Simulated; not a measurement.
# C2H6O2Si: single points with varied inputs, part 2 of 2

Gaussian basis; the settings change from run to run.

**7. CAM-B3LYP/def2-TZVP**

Set apart from the defaults: D3(BJ) dispersion, relativity set to scalar.

File in.yaml:

```yaml
crystal:
  periodic: [false, false, false]
  atoms:
    - {symbol: C, position_ang: [-1.460396, -1.245108, 0.675808]}
    - {symbol: O, position_ang: [-0.772129, -0.024379, 0.393851]}
    - {symbol: C, position_ang: [0.418543, -0.158651, -0.205713]}
    - {symbol: O, position_ang: [0.899965, -1.222088, -0.497122]}
    - {symbol: Si, position_ang: [1.296701, 1.509102, -0.571243]}
    - {symbol: H, position_ang: [-1.653985, -1.795354, -0.245745]}
    - {symbol: H, position_ang: [-2.393630, -0.955250, 1.152537]}
    - {symbol: H, position_ang: [-0.867029, -1.872426, 1.342075]}
    - {symbol: H, position_ang: [0.519729, 2.661313, -0.055233]}
    - {symbol: H, position_ang: [2.629125, 1.444665, 0.074469]}
    - {symbol: H, position_ang: [1.448505, 1.601177, -2.043084]}
basis:
  gaussian: {orbitals: def2-TZVP}
hamiltonian: {xc: {name: CAM-B3LYP}, dispersion: d3bj, pseudopotentials: {relativity: scalar}}
output: {forces: true}
```

Started as:

```sh
dft run in.yaml --threads 4 --pin off --events-out ev --progress --plain --max-ram 10444MiB
```

Log, cut to the lines that bear on the results:

```text
Functional definition: CAM-B3LYP
  name "CAM-B3LYP"
  cite "Yanai, Tew & Handy, Chem. Phys. Lett. 393, 51 (2004) doi:10.1016/j.cplett.2004.06.011"
  cite "Iikura, Tsuneda, Yanai & Hirao, J. Chem. Phys. 115, 3540 (2001) doi:10.1063/1.1383587"
  cite "Becke, Phys. Rev. A 38, 3098 (1988) doi:10.1103/PhysRevA.38.3098"
  cite "Lee, Yang & Parr, Phys. Rev. B 37, 785 (1988) doi:10.1103/PhysRevB.37.785"
  cite "Vosko, Wilk & Nusair, Can. J. Phys. 58, 1200 (1980) doi:10.1139/p80-159"
[...]
  # Exact exchange under (alpha + beta erf(omega r))/r, Becke's under what is left of 1/r.
[...]
1187 factors; their error is unknown
327 factors; integrals over basis functions are off by at most 1.5e-5 eV
[...]
mean field -14162.01174584 eV, -520.4443323032 hartree, gradient 4.7e-5 eV, S^2 0.000000; 0 other end points of the search recorded, 0 dependent functions left out
[...]
Atom 1 at    -0.772129    -0.024379     0.393851 Å, force     0.033464    -0.046297    -0.017999 eV/Å
Atom 2 at     0.418543    -0.158651    -0.205713 Å, force     0.180449     0.116651    -0.083860 eV/Å
Atom 3 at     0.899965    -1.222088    -0.497122 Å, force    -0.094246     0.095279     0.051453 eV/Å
Atom 4 at     1.296701     1.509102    -0.571243 Å, force     0.067472     0.041345    -0.034489 eV/Å
Atom 5 at    -1.653985    -1.795354    -0.245745 Å, force     0.014744     0.045739     0.062941 eV/Å
Atom 6 at    -2.393630    -0.955250     1.152537 Å, force     0.060180    -0.023523    -0.031014 eV/Å
Atom 7 at    -0.867029    -1.872426     1.342075 Å, force    -0.038458     0.051679    -0.046490 eV/Å
Atom 8 at     0.519729     2.661313    -0.055233 Å, force     0.073626    -0.142464    -0.051288 eV/Å
Atom 9 at     2.629125     1.444665     0.074469 Å, force    -0.146072     0.008024    -0.067361 eV/Å
Atom 10 at     1.448505     1.601177    -2.043084 Å, force    -0.019318    -0.009259     0.159982 eV/Å
Dipole moment:    -0.288579     0.176495     0.152466 e Å
```

Run time: 1.9 s. Hardware: 4 threads of Intel Xeon 6975P-C, shared host; peak memory 0.56 GiB.

Largest force 0.231 eV/Å, dipole 1.78 D.

**8. B97/def2-SVPD**

Set apart from the defaults: coordinates scaled by 0.96, high accuracy.

File in.yaml:

```yaml
crystal:
  periodic: [false, false, false]
  atoms:
    - {symbol: C, position_ang: [-1.401980, -1.195304, 0.648775]}
    - {symbol: O, position_ang: [-0.741244, -0.023404, 0.378097]}
    - {symbol: C, position_ang: [0.401802, -0.152305, -0.197485]}
    - {symbol: O, position_ang: [0.863967, -1.173204, -0.477238]}
    - {symbol: Si, position_ang: [1.244833, 1.448738, -0.548394]}
    - {symbol: H, position_ang: [-1.587825, -1.723539, -0.235915]}
    - {symbol: H, position_ang: [-2.297885, -0.917040, 1.106436]}
    - {symbol: H, position_ang: [-0.832348, -1.797529, 1.288392]}
    - {symbol: H, position_ang: [0.498940, 2.554860, -0.053023]}
    - {symbol: H, position_ang: [2.523960, 1.386879, 0.071490]}
    - {symbol: H, position_ang: [1.390565, 1.537129, -1.961361]}
basis:
  gaussian: {orbitals: def2-SVPD}
hamiltonian: {xc: {name: B97}}
accuracy: high
```

Same command.

Log, cut to the lines that bear on the results:

```text
Functional definition: B97
  name "B97"
  cite "Becke, J. Chem. Phys. 107, 8554 (1997) doi:10.1063/1.475007"
[...]
      + integral(e_c_pw_opposite_spin*poly(b97_u_opposite, cos0, cos1, cos2))
3179 factors; integrals over basis functions are off by at most 3.5e-9 eV
[...]
mean field -14132.66413777 eV, -519.3658275992 hartree, gradient 1.4e-8 eV, S^2 0.000000; 0 other end points of the search recorded, 0 dependent functions left out
reference -14132.66414052 eV, -519.3658277002 hartree; 24, 24 occupied and 134, 134 virtual orbitals, 3179 factors
Total energy: -14132.66414052 eV, -519.3658277002 hartree
```

Run time: 8 s. Hardware: 4 threads of Intel Xeon 6975P-C, shared host; peak memory 1.1 GiB.

**9. wB97X-V/6-31G**

Options: high accuracy.

File in.yaml:

```yaml
crystal:
  periodic: [false, false, false]
  atoms:
    - {symbol: C, position_ang: [-1.460396, -1.245108, 0.675808]}
    - {symbol: O, position_ang: [-0.772129, -0.024379, 0.393851]}
    - {symbol: C, position_ang: [0.418543, -0.158651, -0.205713]}
    - {symbol: O, position_ang: [0.899965, -1.222088, -0.497122]}
    - {symbol: Si, position_ang: [1.296701, 1.509102, -0.571243]}
    - {symbol: H, position_ang: [-1.653985, -1.795354, -0.245745]}
    - {symbol: H, position_ang: [-2.393630, -0.955250, 1.152537]}
    - {symbol: H, position_ang: [-0.867029, -1.872426, 1.342075]}
    - {symbol: H, position_ang: [0.519729, 2.661313, -0.055233]}
    - {symbol: H, position_ang: [2.629125, 1.444665, 0.074469]}
    - {symbol: H, position_ang: [1.448505, 1.601177, -2.043084]}
basis:
  gaussian: {orbitals: 6-31G}
hamiltonian: {xc: {name: wB97X-V}}
accuracy: high
output: {forces: true}
```

The command is unchanged.

Log, cut to the lines that bear on the results:

```text
Functional definition: wB97X-V
  name "wB97X-V"
  cite "Mardirossian & Head-Gordon, Phys. Chem. Chem. Phys. 16, 9904 (2014) doi:10.1039/C3CP54374A"
  cite "Becke, J. Chem. Phys. 107, 8554 (1997) doi:10.1063/1.475007"
  cite "Vydrov & Van Voorhis, J. Chem. Phys. 133, 244103 (2010) doi:10.1063/1.3521275"
[...]
      + integral(e_c_pw_opposite_spin*poly(b97_u_opposite, cos0, cos1)) + vv10(b, c)
1561 factors; integrals over basis functions are off by at most 4.2e-9 eV
394 factors; integrals over basis functions are off by at most 1.7e-9 eV
[...]
mean field -14136.01707189 eV, -519.4890456553 hartree, gradient 8.3e-8 eV, S^2 0.000000; 0 other end points of the search recorded, 0 dependent functions left out
[...]
reference -14136.01707172 eV, -519.4890456491 hartree; 24, 24 occupied and 37, 37 virtual orbitals, 1561 factors
Total energy: -14136.01707172 eV, -519.4890456491 hartree
[...]
Atom 1 at    -0.772129    -0.024379     0.393851 Å, force    -0.644279     0.897537     0.365195 eV/Å
Atom 2 at     0.418543    -0.158651    -0.205713 Å, force     0.372359     2.381093    -0.068876 eV/Å
Atom 3 at     0.899965    -1.222088    -0.497122 Å, force     1.035905    -2.557301    -0.639922 eV/Å
Atom 4 at     1.296701     1.509102    -0.571243 Å, force    -0.059106     0.126161     0.038101 eV/Å
Atom 5 at    -1.653985    -1.795354    -0.245745 Å, force    -0.034331    -0.079044    -0.076332 eV/Å
Atom 6 at    -2.393630    -0.955250     1.152537 Å, force    -0.052780    -0.008740     0.025668 eV/Å
Atom 7 at    -0.867029    -1.872426     1.342075 Å, force     0.037409    -0.085283     0.066593 eV/Å
Atom 8 at     0.519729     2.661313    -0.055233 Å, force    -0.121617     0.183168     0.081392 eV/Å
Atom 9 at     2.629125     1.444665     0.074469 Å, force     0.239697    -0.011006     0.103867 eV/Å
Atom 10 at     1.448505     1.601177    -2.043084 Å, force     0.038107     0.014937    -0.257200 eV/Å
Dipole moment:    -0.281217     0.128599     0.146058 e Å
```

Wall time 9 s (4 threads of Intel Xeon 6975P-C, shared host); peak memory 0.43 GiB.

Largest force 2.832 eV/Å, dipole 1.64 D.

**10. revPBE/6-31++G****

This run has atoms shaken by 0.15 Å, a grid of angular degree 23, a point charge of 2.00 e beside it.

File in.yaml:

```yaml
crystal:
  periodic: [false, false, false]
  atoms:
    - {symbol: C, position_ang: [-1.270006, -1.088261, 0.747210]}
    - {symbol: O, position_ang: [-0.965042, 0.134774, 0.771216]}
    - {symbol: C, position_ang: [0.284912, -0.359418, -0.298150]}
    - {symbol: O, position_ang: [0.776011, -1.141894, -0.403244]}
    - {symbol: Si, position_ang: [1.132451, 1.275445, -0.720462]}
    - {symbol: H, position_ang: [-1.866584, -1.834908, -0.258144]}
    - {symbol: H, position_ang: [-2.288946, -0.838655, 1.149443]}
    - {symbol: H, position_ang: [-0.989632, -1.774118, 1.254506]}
    - {symbol: H, position_ang: [0.289375, 2.709271, -0.216785]}
    - {symbol: H, position_ang: [2.679938, 1.239710, -0.055410]}
    - {symbol: H, position_ang: [1.761033, 1.545378, -2.192219]}
basis:
  gaussian: {orbitals: "6-31++G**", final_grid: {core_spheres: 8, valence_spheres: 7, degree: 23}, point_charges: [{charge: 2.00, position_ang: [7.386, -0.762, 0.204]}]}
hamiltonian: {xc: {name: revPBE}}
output: {forces: true}
```

The command is unchanged.

Log, cut to the lines that bear on the results:

```text
Functional definition: revPBE
  name "revPBE"
  cite "Zhang & Yang, Phys. Rev. Lett. 80, 890 (1998) doi:10.1103/PhysRevLett.80.890"
  cite "Perdew, Burke & Ernzerhof, Phys. Rev. Lett. 77, 3865 (1996) doi:10.1103/PhysRevLett.77.3865"
[...]
1301 factors; their error is unknown
[...]
mean field -14127.05237882 eV, -519.1595992617 hartree, gradient 3.1e-5 eV, S^2 0.000000; 0 other end points of the search recorded, 0 dependent functions left out
[...]
reference -14127.05248951 eV, -519.1596033293 hartree; 24, 24 occupied and 111, 111 virtual orbitals, 1301 factors
Total energy: -14127.05248951 eV, -519.1596033293 hartree
Atom 0 at    -1.270006    -1.088261     0.747210 Å, force   -14.612312     0.358611    -5.302027 eV/Å
Atom 1 at    -0.965042     0.134774     0.771216 Å, force     6.267097     4.898604    -3.167682 eV/Å
Atom 2 at     0.284912    -0.359418    -0.298150 Å, force   -28.355982    54.618795     6.322949 eV/Å
Atom 3 at     0.776011    -1.141894    -0.403244 Å, force    30.278507   -53.595496    -6.294401 eV/Å
Atom 4 at     1.132451     1.275445    -0.720462 Å, force     1.406902     5.168331    -0.836748 eV/Å
Atom 5 at    -1.866584    -1.834908    -0.258144 Å, force     2.016128     2.289105     1.284029 eV/Å
Atom 6 at    -2.288946    -0.838655     1.149443 Å, force    -0.855371    -2.078398     0.614302 eV/Å
Atom 7 at    -0.989632    -1.774118     1.254506 Å, force     5.249035    -8.721511     7.134564 eV/Å
Atom 8 at     0.289375     2.709271    -0.216785 Å, force     1.336906    -2.237799    -0.670920 eV/Å
Atom 9 at     2.679938     1.239710    -0.055410 Å, force    -1.682057    -0.266859    -0.165881 eV/Å
Atom 10 at     1.761033     1.545378    -2.192219 Å, force    -0.972596    -0.491099     1.084612 eV/Å
Dipole moment:    -0.316105    -0.156532    -0.117805 e Å
```

Run time: 0.6 s. Hardware: 4 threads of Intel Xeon 6975P-C, shared host.

Largest force 61.878 eV/Å, dipole 1.79 D.

**11. The runs in one table**

```tsv
level	charge	multiplicity	geometry	functions	energy (eV)	time
PBEsol/ANO-RCC-VTZP	0	1	relaxed	238	-14117.730	2.9 s
wB97M-V/STO-3G	0	1	relaxed, point charge	35	-13969.352	1.1 s
revPBE0/aug-cc-pVTZ	0	1	relaxed	372	-14159.588	5.5 s
CCSD/def2-SVP	0	1	shaken, point charge	104	-14101.924	1.8 s
RPBE/aug-cc-pVTZ	0	1	shaken, point charge	372	-14140.473	2.4 s
CAM-B3LYP/def2-TZVP	0	1	relaxed	197	-14162.172	1.9 s
B97/def2-SVPD	0	1	scaled	158	-14132.664	8 s
wB97X-V/6-31G	0	1	relaxed	61	-14136.017	9 s
revPBE/6-31++G**	0	1	shaken, point charge	135	-14127.052	0.6 s
```

**12. What came out**

The summary covers parts 1 to 2.

| quantity | value |
| --- | --- |
| runs | 9 |
| quickest | revPBE/6-31++G**, 0.6 s |
| slowest | wB97X-V/6-31G, 9 s |
| spread of total energies, same state and geometry | 44.4 eV |
| dipole, same state and geometry | 1.64 to 1.78 D |

What this shows: wB97X-V/6-31G took 15 times as long as revPBE/6-31++G**. The jobs differ in tasks and options as well as level. Total energies at one charge and spin differ by 44 eV between levels, so only differences within one level mean anything. Some of these runs are scalar-relativistic and others not, which shifts the totals of all-electron atoms past neon by several eV an atom and more; core potentials, where a basis has them, take the core out of the total altogether. At the PBE0-D4/def2-TZVP geometry and in the same state, the sound runs without point charges leave forces up to 2.83 eV/Å (wB97X-V/6-31G). At that geometry and state the dipole changes by 8 % between the lowest and highest value.
